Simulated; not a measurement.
# C₂H₆B₂: a spread of methods and bases, part 2 of 2

Gaussian basis; the settings change from run to run. The steps go on from the part before.

## Step 7: BLYP/def2-SVPD

Options: atoms shaken by 0.08 Å, relativity set to none.

in.yaml

```yaml
crystal:
  periodic: [false, false, false]
  atoms:
    - {symbol: B, position_ang: [-1.192637, 0.708290, -0.750948]}
    - {symbol: C, position_ang: [0.188745, -0.007643, 0.122733]}
    - {symbol: B, position_ang: [0.580326, -1.375717, -0.034881]}
    - {symbol: C, position_ang: [0.742998, 0.864402, 0.969412]}
    - {symbol: H, position_ang: [-1.832700, -0.008081, -1.334035]}
    - {symbol: H, position_ang: [-1.608186, 1.796266, -0.577995]}
    - {symbol: H, position_ang: [1.374170, -1.890389, 0.622756]}
    - {symbol: H, position_ang: [0.021626, -2.259222, -0.803334]}
    - {symbol: H, position_ang: [1.547781, 0.558000, 1.533113]}
    - {symbol: H, position_ang: [0.277848, 2.004793, 0.988206]}
basis:
  gaussian: {orbitals: def2-SVPD}
hamiltonian: {xc: {name: BLYP}, pseudopotentials: {relativity: none}}
```

Command:

```
> dft run in.yaml --threads 2 --pin off --events-out ev --progress --plain --max-ram 4352MiB
```

Output:

```text
Functional definition: BLYP
  name "BLYP"
  cite "Becke, Phys. Rev. A 38, 3098 (1988) doi:10.1103/PhysRevA.38.3098"
  cite "Lee, Yang & Parr, Phys. Rev. B 37, 785 (1988) doi:10.1103/PhysRevB.37.785"
  parameter beta = 0.0042
  parameter a = 0.04918
  parameter b = 0.132
  parameter c = 0.2533
  parameter d = 0.349
  exchange = b88_x(beta = beta)
  correlation = lyp_c(a = a, b = b, c = c, d = d)
1040 factors; their error is unknown
mean field evaluation 1: about -3508.6340 eV, gradient 5.1e1 eV
mean field evaluation 2: about -3493.0880 eV, gradient 8.7e1 eV
mean field evaluation 4: about -3516.4420 eV, gradient 5.0e0 eV
mean field evaluation 8: about -3516.4940 eV, gradient 2.3e-1 eV
mean field evaluation 16: about -3516.4941 eV, gradient 6.6e-5 eV
mean field -3516.49412257 eV, -129.2287754391 hartree, gradient 6.6e-5 eV, S^2 0.000000; 0 other end points of the search recorded, 0 dependent functions left out
reference -3516.49450139 eV, -129.2287893604 hartree; 14, 14 occupied and 114, 114 virtual orbitals, 1040 factors
Total energy: -3516.49450139 eV, -129.2287893604 hartree
```

Run time: 1.2 s. Hardware: 2 threads of AMD EPYC 9B14, shared host.

## Step 8: wPBEh/def2-TZVP

Options: charge -1, multiplicity 2.

in.yaml

```yaml
crystal:
  periodic: [false, false, false]
  atoms:
    - {symbol: B, position_ang: [-1.154679, 0.579363, -0.822370]}
    - {symbol: C, position_ang: [0.016177, 0.005638, 0.011718]}
    - {symbol: B, position_ang: [0.522434, -1.455146, -0.063000]}
    - {symbol: C, position_ang: [0.643906, 0.842911, 0.868581]}
    - {symbol: H, position_ang: [-1.754664, -0.098762, -1.604568]}
    - {symbol: H, position_ang: [-1.470996, 1.728963, -0.685092]}
    - {symbol: H, position_ang: [1.439619, -1.799401, 0.630355]}
    - {symbol: H, position_ang: [0.018896, -2.253230, -0.798650]}
    - {symbol: H, position_ang: [1.476722, 0.513816, 1.488431]}
    - {symbol: H, position_ang: [0.345587, 1.884650, 0.977594]}
basis:
  gaussian: {orbitals: def2-TZVP}
total_charge: -1
magnetization: {spin_polarized: true, initial_magnetization: 1}
hamiltonian: {xc: {name: wPBEh}}
output: {forces: true}
```

Same command.

Output, cut to the lines that bear on the results:

```text
Functional definition: wPBEh
  name "wPBEh"
  cite "Heyd, Scuseria & Ernzerhof, J. Chem. Phys. 118, 8207 (2003) doi:10.1063/1.1564060"
  cite "Krukau, Vydrov, Izmaylov & Scuseria, J. Chem. Phys. 125, 224106 (2006) doi:10.1063/1.2404663"
  cite "Heyd & Scuseria, J. Chem. Phys. 120, 7274 (2004) doi:10.1063/1.1668634"
  cite "Ernzerhof & Perdew, J. Chem. Phys. 109, 3313 (1998) doi:10.1063/1.476928"
  cite "Perdew, Burke & Ernzerhof, Phys. Rev. Lett. 77, 3865 (1996) doi:10.1103/PhysRevLett.77.3865"
  parent pbe
[...]
962 factors; their error is unknown
84 factors; integrals over basis functions are off by at most 5.6e-7 eV
[...]
mean field -3519.96812530 eV, -129.3564426847 hartree, gradient 1.8e-5 eV, S^2 0.761971; 3 other end points of the search recorded, 0 dependent functions left out
[...]
Atom 0 at    -1.154679     0.579363    -0.822370 Å, force     0.855371    -0.967550     0.415299 eV/Å
Atom 1 at     0.016177     0.005638     0.011718 Å, force    -1.173498    -1.568633    -1.610849 eV/Å
Atom 2 at     0.522434    -1.455146    -0.063000 Å, force    -0.800130     1.042633    -0.336134 eV/Å
Atom 3 at     0.643906     0.842911     0.868581 Å, force     1.210902     1.616434     1.656442 eV/Å
Atom 4 at    -1.754664    -0.098762    -1.604568 Å, force    -0.217527    -0.120146    -0.235321 eV/Å
Atom 5 at    -1.470996     1.728963    -0.685092 Å, force    -0.151506     0.321627    -0.019822 eV/Å
Atom 6 at     1.439619    -1.799401     0.630355 Å, force     0.259249    -0.177788     0.167270 eV/Å
Atom 7 at     0.018896    -2.253230    -0.798650 Å, force    -0.083568    -0.281478    -0.175806 eV/Å
Atom 8 at     1.476722     0.513816     1.488431 Å, force     0.060726     0.054285     0.074710 eV/Å
Atom 9 at     0.345587     1.884650     0.977594 Å, force     0.039980     0.080617     0.064212 eV/Å
Dipole moment:     0.179407     0.239023     0.244150 e Å
```

Wall time 5 s (2 threads of AMD EPYC 9B14, shared host); peak memory 0.38 GiB.

Largest force 2.612 eV/Å, ⟨S²⟩ 0.762.

## Step 9: B97/6-31++G**

Set apart from the defaults: charge +1, multiplicity 2, restricted open-shell orbitals, high accuracy, the search for lower states set to light.

in.yaml, as its differences from that of step 8:

```diff
@@ -14,6 +14,8 @@
 basis:
-  gaussian: {orbitals: def2-TZVP}
-total_charge: -1
-magnetization: {spin_polarized: true, initial_magnetization: 1}
-hamiltonian: {xc: {name: wPBEh}}
+  gaussian: {orbitals: "6-31++G**"}
+total_charge: 1
+magnetization: {spin_polarized: false, initial_magnetization: 1}
+hamiltonian: {xc: {name: B97}}
+accuracy: high
+scf: {lower_state_search: light}
 output: {forces: true}
```

Same command.

Output, cut to the lines that bear on the results:

```text
Functional definition: B97
  name "B97"
  cite "Becke, J. Chem. Phys. 107, 8554 (1997) doi:10.1063/1.475007"
[...]
      + integral(e_c_pw_opposite_spin*poly(b97_u_opposite, cos0, cos1, cos2))
2447 factors; integrals over basis functions are off by at most 3.0e-9 eV
[...]
mean field -3511.12431858 eV, -129.0314387822 hartree, gradient 5.4e-8 eV, S^2 0.750000; 10 other end points of the search recorded, 0 dependent functions left out
[...]
reference -3511.12432525 eV, -129.0314390273 hartree; 14, 13 occupied and 98, 99 virtual orbitals, 2447 factors
Total energy: -3511.12432525 eV, -129.0314390273 hartree
Atom 0 at    -1.154679     0.579363    -0.822370 Å, force    -1.494115    -2.287325    -2.196871 eV/Å
Atom 1 at     0.016177     0.005638     0.011718 Å, force     1.921891     2.570605     2.639439 eV/Å
Atom 2 at     0.522434    -1.455146    -0.063000 Å, force    -1.744375    -2.044110    -2.251524 eV/Å
Atom 3 at     0.643906     0.842911     0.868581 Å, force     0.062873     0.083888     0.086746 eV/Å
Atom 4 at    -1.754664    -0.098762    -1.604568 Å, force     0.033479     0.314747     0.143769 eV/Å
Atom 5 at    -1.470996     1.728963    -0.685092 Å, force     0.397616     0.502153     0.551420 eV/Å
Atom 6 at     1.439619    -1.799401     0.630355 Å, force     0.384178     0.542957     0.521532 eV/Å
Atom 7 at     0.018896    -2.253230    -0.798650 Å, force     0.244014     0.057888     0.240634 eV/Å
Atom 8 at     1.476722     0.513816     1.488431 Å, force     0.139730     0.092186     0.137845 eV/Å
Atom 9 at     0.345587     1.884650     0.977594 Å, force     0.054709     0.167010     0.127010 eV/Å
Dipole moment:     0.121771     0.162784     0.167017 e Å
```

It took 55 s on 2 threads of AMD EPYC 9B14, shared host; peak memory 0.97 GiB.

Largest force 4.156 eV/Å.

## Step 10: RPBE/6-31G

Options: D3(BJ) with three-body dispersion, high accuracy.

in.yaml, as its differences from that of step 9:

```diff
@@ -14,8 +14,5 @@
 basis:
-  gaussian: {orbitals: "6-31++G**"}
-total_charge: 1
-magnetization: {spin_polarized: false, initial_magnetization: 1}
-hamiltonian: {xc: {name: B97}}
+  gaussian: {orbitals: 6-31G}
+hamiltonian: {xc: {name: RPBE}, dispersion: d3bjatm}
 accuracy: high
-scf: {lower_state_search: light}
 output: {forces: true}
```

Launched as before.

Output, cut to the lines that bear on the results:

```text
Functional definition: RPBE
  name "RPBE"
  cite "Hammer, Hansen & Nørskov, Phys. Rev. B 59, 7413 (1999) doi:10.1103/PhysRevB.59.7413"
  cite "Perdew, Burke & Ernzerhof, Phys. Rev. Lett. 77, 3865 (1996) doi:10.1103/PhysRevLett.77.3865"
[...]
1292 factors; integrals over basis functions are off by at most 3.0e-9 eV
[...]
mean field -3522.15693474 eV, -129.4368799479 hartree, gradient 6.6e-8 eV, S^2 0.000000; 0 other end points of the search recorded, 0 dependent functions left out
[...]
reference -3522.15693753 eV, -129.4368800506 hartree; 14, 14 occupied and 34, 34 virtual orbitals, 1292 factors
Total energy: -3523.08241246 eV, -129.4708906270 hartree
Atom 0 at    -1.154679     0.579363    -0.822370 Å, force    -0.131866    -0.031358    -0.128084 eV/Å
Atom 1 at     0.016177     0.005638     0.011718 Å, force    -0.453247    -0.604233    -0.617755 eV/Å
Atom 2 at     0.522434    -1.455146    -0.063000 Å, force    -0.018162    -0.168881    -0.077019 eV/Å
Atom 3 at     0.643906     0.842911     0.868581 Å, force     0.487214     0.649913     0.665234 eV/Å
Atom 4 at    -1.754664    -0.098762    -1.604568 Å, force    -0.116879    -0.115066    -0.145971 eV/Å
Atom 5 at    -1.470996     1.728963    -0.685092 Å, force    -0.068173     0.221870     0.019708 eV/Å
Atom 6 at     1.439619    -1.799401     0.630355 Å, force     0.177427    -0.075722     0.130592 eV/Å
Atom 7 at     0.018896    -2.253230    -0.798650 Å, force    -0.084670    -0.154452    -0.131078 eV/Å
Atom 8 at     1.476722     0.513816     1.488431 Å, force     0.267107    -0.058770     0.216023 eV/Å
Atom 9 at     0.345587     1.884650     0.977594 Å, force    -0.058751     0.336700     0.068350 eV/Å
Dipole moment:     0.167074     0.222838     0.228031 e Å
```

Wall time 1.6 s (2 threads of AMD EPYC 9B14, shared host).

Largest force 1.050 eV/Å, dipole 1.73 D.

## Step 11: The runs in one table

| level | charge | multiplicity | geometry | functions | energy (eV) | time |
| --- | --- | --- | --- | --- | --- | --- |
| PBE-QIDH/aug-cc-pVDZ | 0 | 1 | shaken | 146 | -3513.110 | 7 s |
| B3LYP5/def2-SVPD | 0 | 1 | relaxed | 128 | -3517.680 | 4.5 s |
| PBE0/x2c-TZVPPall | 0 | 1 | shaken | 208 | -3508.573 | 1.9 s |
| B2PLYP/def2-TZVPD | 0 | 1 | relaxed | 202 | -3520.076 | 10 s |
| PBE0-DH/def2-mTZVPP | 0 | 1 | scaled | 106 | -3518.010 | 1.1 s |
| BLYP/def2-SVPD | 0 | 1 | shaken | 128 | -3516.495 | 1.2 s |
| wPBEh/def2-TZVP | -1 | 2 | relaxed | 160 | -3519.968 | 5 s |
| B97/6-31++G** | 1 | 2 | relaxed | 112 | -3511.124 | 55 s |
| RPBE/6-31G | 0 | 1 | relaxed | 48 | -3523.082 | 1.6 s |

## Step 12: Outcome

This closing draws on all 2 parts.

```
                                         quantity                       value
                                             runs                           9
                                         quickest  PBE0-DH/def2-mTZVPP, 1.1 s
                                          slowest         B97/6-31++G**, 55 s
spread of total energies, same state and geometry                      5.4 eV
                  dipole, same state and geometry              1.58 to 1.73 D
```

**Reading.** B97/6-31++G** took 52 times as long as PBE0-DH/def2-mTZVPP. The jobs differ in tasks and options as well as level. Total energies at one charge and spin differ by 5 eV between levels, so only differences within one level mean anything. At the PBE0-D4/def2-TZVP geometry and in the same state, runs without warnings or point charges leave forces up to 1.05 eV/Å (RPBE/6-31G), against 11.0 eV/Å where the atoms were moved.
